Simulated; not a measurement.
# W (Tungsten) (310): surface energy and levels, part 2 of 2

This session takes W (Tungsten) and sets out to compute energy, relaxation and work function or band edges of the (310) face.

DFT LDA, scalar-relativistic, plane waves, PAW. The steps go on from the part before.

### 5 All atoms of the slab relaxed

Contents of input.yaml:

```yaml
crystal:
  lattice:
    - [3.1358820226, 0.0, 0.0]
    - [-1.5679410113, 4.9582648325, 0.0]
    - [0.0, 0.0, 26.899835598]
  atoms:
    - { symbol: W, position: [0.3, 0.6, 0.2788121129] }
    - { symbol: W, position: [0.6, 0.2, 0.3156767608] }
    - { symbol: W, position: [0.9, 0.8, 0.3525414086] }
    - { symbol: W, position: [0.2, 0.4, 0.3894060565] }
    - { symbol: W, position: [0.5, 0.0, 0.4262707043] }
    - { symbol: W, position: [0.8, 0.6, 0.4631353522] }
    - { symbol: W, position: [0.1, 0.2, 0.5] }
    - { symbol: W, position: [0.4, 0.8, 0.5368646478] }
    - { symbol: W, position: [0.7, 0.4, 0.5737292957] }
    - { symbol: W, position: [0.0, 0.0, 0.6105939435] }
    - { symbol: W, position: [0.3, 0.6, 0.6474585914] }
    - { symbol: W, position: [0.6, 0.2, 0.6843232392] }
    - { symbol: W, position: [0.9, 0.8, 0.7211878871] }
basis:
  ecutwfc: 420
kpoints:
  mp_grid: { grid: [12, 7, 1] }
hamiltonian:
  xc: lda
scf:
  occupations: { method: gaussian, width: 0.1 }
output:
  forces: true
  eigenvalues: true
relax:
  adjacent_minimum: "off"
  f_tol: 0.02
  max_steps: 60
efield:
  axis: 3
  dipole_correction: true
```

Command:

```console
dft run input.yaml --threads 2 --pin off --max-ram 5120MiB --backend cpu --events-out ev --progress --plain --runs-dir out
```

What it wrote:

```text
Warning: crystal.symmetry: narrowed to the stabiliser of the k-point mesh — unitary ops 2 → 1; excluded 1 operation that carries a point of the 12×7×1 mesh (shift [0, 0, 0]) off the mesh (the run samples exactly the mesh kpoints.mp_grid names, as under crystal.symmetry.detect: false, and its converged state has the mesh's symmetry, not the crystal's; ε∞, the Born charges and the force constants of a linear response (`dielectric:` by the response, `phonons.method: dfpt`) are averaged over those of the crystal's operations that the state keeps within a tolerance, where `mesh_tensors`, `unaveraged_element` or `gamma_mean_max_change_ev_ang2` stands beside them; a row that `dielectric.field_direction` solves alone is averaged likewise, with nothing beside; a Γ-centred mesh of equal divisions is mapped onto itself by every operation and keeps the whole group, as does a half-shifted one under kpoints.further_shifts: images)
Warning: RAYON_NUM_THREADS=2 ignored (pool sized by the plan → 2); use --threads N
Engine: dft, x86_64-unknown-linux-gnu
Pseudopotentials: kind: paw
Pseudopotential: W, paw, valence charge 14, recommended cutoff 420 eV (normal), W.paw
Functional definition: SPW92
  exchange = slater_x
  correlation = pw_c
Crystal: 13 atoms, lattice volume = 418.253 Å³
Basis set: ecut = 420 eV, 8197 PW (Γ)
Bands: 110, of which v1, the nominal top of the filled ones, is band 91 counted from 1 (90 counted from 0)
Symmetry: 1 space group operations
k-points: 43 of 84 (time reversal used)
Non-local potential: W, projectors of the file, l = 0: 3, l = 1: 2, l = 2: 2, l = 3: 1
PAW form: soft (Blöchl's): semilocal exchange-correlation on the pseudo side does not see the compensation charge
PAW frozen core: W, regenerated for the run's functional, and the local potential with it (the file was generated under x = pbe(κ = 0.804, μ = 0.2195149727645171), c = pbe(β = 0.06672455060314922))
PAW one-centre angular grid: W, 590 points (default); XC on 64 Gauss nodes
Initial density: superposition of atomic densities (neutral atoms: chi_scale 0, normalization atom), corrected by the library's trained network
Initial wavefunctions: pseudopotential atomic-orbital guess
Functional: x = slater, c = lda
SCF iter   1: F=—  HF=-131679.294927 eV  |F-HF|=—  |Δ(HF+E_count)|=         —  Δρ=5.39e-3  dr2=3.83e-1  ethr=1.77e-3  p=0.000 e·Å  D=2.01e-13 V/Å  ΔV_dip=-0.00 eV  dr2_dipole=1.32e-6  V_vac-E_F(+/−)=4.53/4.53 eV  ⟨swp⟩=9.0  Hψ=22254  notcnv=0
efield: sawtooth ramp at fractional position 0.9500 (placed from the atoms, in the widest stretch of the axis that holds none; the zero of the levels goes with the place), width 0.1000; the density the first Hamiltonian is built on has a dipole p = 0.000 e·Å; the dipole correction subtracts the counter field D = 2.01e-13 V/Å, which shifts the + side's vacuum level by -0.00 eV against the − side's; the planar-averaged density in the ramp window peaks in size at 3.8e-5 e/Å³
preconditioner: auto → LDOS  [metal: Δε(μ)=0.007 eV  Ē_g=4.711 eV  σ=0.100 eV  W_gap=0.04  n_scr=90 (ndim 8)  ℏωp=16.0 eV  f_vac=0.446  D(μ)=9.91/eV (n_scr^D=46)  β→1.0]
SCF iter   2: F=—  HF=-131679.270230 eV  |F-HF|=—  |Δ(HF+E_count)|=   2.47e-2  Δρ=2.39e-3  dr2=6.35e-2  ethr=2.10e-4  p=-0.000 e·Å  D=-9.29e-6 V/Å  ΔV_dip=0.00 eV  dr2_dipole=2.44e-6  V_vac-E_F(+/−)=4.39/4.39 eV  ⟨swp⟩=2.1  Hψ=7263  notcnv=0  defer=396
SCF iter   3: F=—  HF=-131679.263744 eV  |F-HF|=—  |Δ(HF+E_count)|=   6.49e-3  Δρ=9.55e-4  dr2=1.26e-2  ethr=3.49e-5  p=0.000 e·Å  D=3.05e-6 V/Å  ΔV_dip=-0.00 eV  dr2_dipole=3.86e-9  V_vac-E_F(+/−)=4.40/4.40 eV  ⟨swp⟩=2.8  Hψ=6486  notcnv=0  defer=396
SCF iter   4: F=—  HF=-131679.262359 eV  |F-HF|=—  |Δ(HF+E_count)|=   1.39e-3  Δρ=2.23e-4  dr2=4.81e-4  ethr=6.95e-6  p=0.000 e·Å  D=2.15e-6 V/Å  ΔV_dip=-0.00 eV  dr2_dipole=1.15e-9  V_vac-E_F(+/−)=4.39/4.39 eV  ⟨swp⟩=2.7  Hψ=6411  notcnv=0  defer=396
SCF iter   5: F=—  HF=-131679.262138 eV  |F-HF|=—  |Δ(HF+E_count)|=   2.21e-4  Δρ=8.24e-5  dr2=5.60e-5  ethr=2.64e-7  p=0.000 e·Å  D=9.04e-7 V/Å  ΔV_dip=-0.00 eV  dr2_dipole=3.90e-11  V_vac-E_F(+/−)=4.39/4.39 eV  ⟨swp⟩=2.9  Hψ=7207  notcnv=0  defer=62
iter 6 did not close the SCF: its close was put off until two iterations running show no level that it waits for move by more than its bar (scf_convergence_deferred on its scf_iter line)
SCF iter   6: F=-131679.262136 eV  HF=-131679.262140 eV  |F-HF|=3.90e-6  |Δ(HF+E_count)|=   2.20e-6  Δρ=2.53e-5  dr2=7.55e-6  ethr=5.49e-9  p=0.000 e·Å  D=2.90e-7 V/Å  ΔV_dip=-0.00 eV  dr2_dipole=1.59e-9  V_vac-E_F(+/−)=4.39/4.39 eV  ⟨swp⟩=15.5  Hψ=25707  notcnv=0
SCF iter   7: F=-131679.262141 eV  HF=-131679.262141 eV  |F-HF|=2.66e-8  |Δ(HF+E_count)|=   7.50e-7  Δρ=5.84e-6  dr2=2.69e-7  ethr=4.15e-9  p=0.000 e·Å  D=3.23e-7 V/Å  ΔV_dip=-0.00 eV  dr2_dipole=1.40e-10  V_vac-E_F(+/−)=4.38/4.38 eV  ⟨swp⟩=4.0  Hψ=17639  notcnv=0
SCF 1 converged in 7 iterations: F = -131679.262141 eV  dr2 = 2.69e-7
relax step   1: F+E_penalty+E_count = -131679.26214075 eV  Δ(F+E_penalty+E_count) = +0.000e0 eV  max|allowed force component| = 2.450e0 eV/Å  Δτ_max = 0.0000 Å  (7 SCF iters, dr2 threshold 1.00e-5 eV, accepted)
[... 13 lines left out ...]
relax step   2: F+E_penalty+E_count = -131679.82356874 eV  Δ(F+E_penalty+E_count) = -5.614e-1 eV  max|allowed force component| = 6.923e-1 eV/Å  Δτ_max = 0.1949 Å  (6 SCF iters, dr2 threshold 1.00e-4 eV, accepted)
[... 11 lines left out ...]
relax step   3: F+E_penalty+E_count = -131679.86276959 eV  Δ(F+E_penalty+E_count) = -3.920e-2 eV  max|allowed force component| = 1.858e-1 eV/Å  Δτ_max = 0.1024 Å  (7 SCF iters, dr2 threshold 3.00e-5 eV, accepted)
[... 15 lines left out ...]
relax step   4: F+E_penalty+E_count = -131679.89770416 eV  Δ(F+E_penalty+E_count) = -3.493e-2 eV  max|allowed force component| = 1.079e-1 eV/Å  Δτ_max = 0.0585 Å  (9 SCF iters, dr2 threshold 2.48e-6 eV, accepted)
[... 9 lines left out ...]
relax step   5: F+E_penalty+E_count = -131679.89942699 eV  Δ(F+E_penalty+E_count) = -1.723e-3 eV  max|allowed force component| = 1.845e-2 eV/Å  Δτ_max = 0.0180 Å  (6 SCF iters, dr2 threshold 8.38e-7 eV, accepted)
[... 6 lines left out ...]
relax step   6: F+E_penalty+E_count = -131679.89942699 eV  Δ(F+E_penalty+E_count) = -5.763e-9 eV  max|allowed force component| = 1.841e-2 eV/Å  Δτ_max = 0.0000 Å  (2 SCF iters, accepted)
SCF converged after 2 iterations
Free energy (F): -131679.899427 eV
Harris-Foulkes:  -131679.899427 eV  (|F-HF|=3.17e-8)
Internal energy: -131679.858752 eV  (E = F + TS)
E sigma→0 (E₀):  -131679.879089 eV
Entropy (-TS):   -0.040675 eV (-3.129 meV/atom)
Fermi energy:    8.783792 eV
Dipole field:    D = 0.000002 V/Å  (p = 0.000005 e·Å, saw-weighted, corrected)
Work function:   Φ+ = 4.3807 eV   Φ− = 4.3807 eV
Levels:          The Fermi level and band energies are counted from a zero that moves with the ramp; work functions are not
--- Per-component energies (eV) ---
  E_band       = -3556.813668
  E_kinetic    = 5862.990848
  E_local      = -247033.019672  (includes V_loc(G=0)·N_el)
  E_nonlocal   = 92.391271
  E_hartree    = 121158.937046
  E_xc         = -3442.582899
  E_vxc        = -3102.442141  (∫ρ·V_xc dr)
  E_paw        = -108027.864150  (= ΣΔE_a)
  E_vpaw       = -1694.583648  (= ΣTr[D̂ρ^β])
  E_aug_tail   = -0.000828  (compensation charges beyond the density's cutoff)
  E_efield     = 0.000000  (sawtooth field / dipole correction)
  E_vefield    = 0.000000  (∫n·V_field dr)
  E_ewald      = 99705.608644
  E_core_change = 3.680988  (= ΣΔE_core)
  E_smearing   = -0.040675  (= −TS)
  E_closure    = 0.000000  (closes the sum)
  Σ components = -131679.899427   (vs F -131679.899427, Δ=0.00e0)
--- Forces (eV/Å), atoms counted from 1 ---
  atom   1  W      0.00143896     0.01840264    -0.00658641
  atom   2  W     -0.00118467    -0.01731794     0.00601811
  atom   3  W      0.00059264    -0.01140521    -0.00263131
  atom   4  W      0.00055641     0.00123446    -0.00631981
  atom   5  W     -0.00094286    -0.00266787    -0.01048107
  atom   6  W      0.00004520    -0.00052587     0.00803459
  atom   7  W      0.00000055     0.00001173     0.00000856
  atom   8  W     -0.00004600     0.00052394    -0.00804465
  atom   9  W      0.00094297     0.00265005     0.01046222
  atom  10  W     -0.00055881    -0.00120898     0.00631295
  atom  11  W     -0.00059219     0.01140326     0.00265170
  atom  12  W      0.00118444     0.01732559    -0.00602808
  atom  13  W     -0.00144078    -0.01840346     0.00659549
  max |Σ_I F_I| component: 2.23e-5 eV/Å
--- Band table (eV; the first three rows and the last of 43) ---
  k-point 0: bands = ["-65.2709", "-65.2368", "-65.1993", "-65.1568", "-65.1184", "-65.1080", "-65.0971", "-65.0864", "-65.0732", "-65.0449", "-65.0404", "-64.9759", "-64.9758", "-30.2188", "-30.1405", "-30.0304", "-30.0086", "-29.9746", "-29.9016", "-29.8496", "-29.8278", "-29.7257", "-29.5928", "-29.5921", "-29.5575", "-29.5333", "-29.5289", "-29.4799", "-29.4496", "-29.4420", "-29.3830", "-29.3568", "-29.3150", "-29.2999", "-29.2924", "-29.2910", "-29.2530", "-29.2153", "-29.1270", "-29.0748", "-29.0729", "-29.0268", "-28.9679", "-28.9096", "-28.8986", "-28.8785", "-28.8558", "-28.8238", "-28.7617", "-28.7506", "-28.7217", "-28.7147", "-0.6548", "0.2046", "1.4484", "2.5472", "2.7186", "3.1417", "3.6070", "3.7952", "3.8045", "3.9345", "4.0058", "4.3085", "4.3814", "4.4199", "4.4378", "5.0081", "5.1648", "5.2805", "5.7265", "5.9561", "5.9694", "6.3336", "6.8356", "6.8545", "6.8677", "7.0386", "7.1085", "7.2515", "7.3039", "7.4093", "7.4234", "7.4585", "7.5502", "7.6416", "7.7057", "8.1286", "8.2547", "8.2622", "8.4556", "8.8040", "8.8261", "9.0448", "9.1361", "9.1870", "9.2825", "9.2856", "9.4549", "9.4677", "9.5492", "9.5844", "9.7343", "9.9020", "10.2894", "10.3101", "10.5890", "10.6590", "10.8294", "11.0052"]
[... 3 lines left out ...]
--- Relaxed structure (6 steps of the walk, 6 accepted, 0 SCFs on fresh bases) ---
  F+E_penalty+E_count = -131679.89942699 eV   max|allowed force component| = 1.841e-2 eV/Å
  atoms:
    - { symbol: W, position: [0.29339105109643876, 0.5864202307657783, 0.2865642128867602] }
    - { symbol: W, position: [0.6042565408418943, 0.20748483682646904, 0.3157440679562786] }
    - { symbol: W, position: [0.9018476431872833, 0.8028898811597561, 0.35196647080736365] }
    - { symbol: W, position: [0.19924923123583438, 0.398100453611397, 0.39016877309635795] }
    - { symbol: W, position: [0.4985215330278929, -0.0033305730694030687, 0.4261387246915796] }
    - { symbol: W, position: [0.7998308379014327, 0.5992696813590336, 0.463214369668274] }
    - { symbol: W, position: [0.09999999314738942, 0.1999999639511679, 0.5000000050115704] }
    - { symbol: W, position: [0.4001691249768026, 0.8007301418341454, 0.5367856567437944] }
    - { symbol: W, position: [0.701478443432366, 0.40333047151480367, 0.5738612837957936] }
    - { symbol: W, position: [0.0007508056108725719, 0.0018994353773903775, 0.6098312319782928] }
    - { symbol: W, position: [0.2981523168312552, 0.5971101387458747, 0.648033512134357] }
    - { symbol: W, position: [0.5957434048703707, 0.19251526428142615, 0.6842559252576136] }
    - { symbol: W, position: [0.9066090738401681, 0.8135800736421622, 0.7134357659719645] }
```

Run time: 15 min. Hardware: 2 threads of Intel Xeon at 2.70GHz, shared host; peak memory 1.7 GiB.

Step by step:

| step | E - E(step 1) (eV/cell) | largest force component (eV/Å) |
| --- | --- | --- |
| 1 | 0.0000 | 2.4499 |
| 2 | -0.5614 | 0.6923 |
| 3 | -0.6006 | 0.1858 |
| 4 | -0.6356 | 0.1079 |
| 5 | -0.6373 | 0.0185 |
| 6 | -0.6373 | 0.0184 |

Step 1 is the start.

From the log: work function 4.38 eV.

Plane-averaged electrostatic potential energy of an electron across the slab, counted from the Fermi level:

z (Å), V (eV) and a bar:
```
     1.79       4.38 ##############################
     2.39       4.38 ##############################
     2.69       4.38 ##############################
     3.29       4.38 ##############################
     3.59       4.38 ##############################
     4.18       4.37 ##############################
     4.78       4.35 ##############################
     5.08       4.31 ##############################
     5.68       4.09 ##############################
     5.98       3.80 #############################
     6.58       2.06 ##########################
     7.17      -4.74 ################
     7.47      -9.12 #########
     8.07     -15.17 
     8.37     -14.84 #
     8.97     -13.65 ##
     9.27     -12.92 ###
     9.86     -12.67 ####
    10.46     -12.43 ####
    10.76     -13.14 ###
    11.36     -12.76 ####
    11.66     -12.73 ####
    12.25     -12.69 ####
    12.85     -13.11 ###
    13.15     -12.98 ###
    13.75     -12.98 ###
    14.05     -13.11 ###
    14.65     -12.69 ####
    15.24     -12.73 ####
    15.54     -12.76 ####
    16.14     -13.14 ###
    16.44     -12.43 ####
    17.04     -12.67 ####
    17.63     -12.92 ###
    17.93     -13.65 ##
    18.53     -14.84 #
    18.83     -15.17 
    19.43      -9.12 #########
    19.73      -4.74 ################
    20.32       2.06 ##########################
    20.92       3.80 #############################
    21.22       4.09 ##############################
    21.82       4.31 ##############################
    22.12       4.35 ##############################
    22.72       4.37 ##############################
    23.31       4.38 ##############################
    23.61       4.38 ##############################
    24.21       4.38 ##############################
    24.51       4.38 ##############################
    25.11       4.38 ##############################
```

### 6 Surface energy and levels of (310)

The surface energy is (E_slab − N·E_bulk) / 2A, with N = 13 atoms and A = 15.55 Å².

|  | as cut | relaxed |
| --- | --- | --- |
| surface energy, mean of both faces | 4.52 J/m² | 4.19 J/m² |
| work function | 4.38 eV | 4.38 eV |
| dipole along +c (e·Å/cell) | 0.000 | 0.000 |

How the layers moved (bottom to top):

| plane | atoms | spacing to the next, as cut (Å) | relaxed (Å) | change (%) | rumpling (Å) |
| --- | --- | --- | --- | --- | --- |
| 1 | W | 0.992 | 0.785 | -20.8 | 0.000 |
| 2 | W | 0.992 | 0.974 | -1.7 | 0.000 |
| 3 | W | 0.992 | 1.028 | +3.6 | 0.000 |
| 4 | W | 0.992 | 0.968 | -2.4 | 0.000 |
| 5 | W | 0.992 | 0.997 | +0.6 | 0.000 |
| 6 | W | 0.992 | 0.990 | -0.2 | 0.000 |
| 7 | W | 0.992 | 0.990 | -0.2 | 0.000 |
| 8 | W | 0.992 | 0.997 | +0.6 | 0.000 |
| 9 | W | 0.992 | 0.968 | -2.4 | 0.000 |
| 10 | W | 0.992 | 1.028 | +3.6 | 0.000 |
| 11 | W | 0.992 | 0.974 | -1.7 | 0.000 |
| 12 | W | 0.992 | 0.785 | -20.8 | 0.000 |
| 13 | W |  |  |  | 0.000 |

### 7 Results

The summary covers parts 1 to 2.

| quantity | value |
| --- | --- |
| surface energy, (310), cut with W on top | 4.19 J/m² |
| work function, (310), cut with W on top | 4.38 eV |

What this shows: The outermost spacing of (310) contracts by 20.8 %, and relaxation gains 0.330 J/m² a face. Spin-orbit coupling is left out for W.
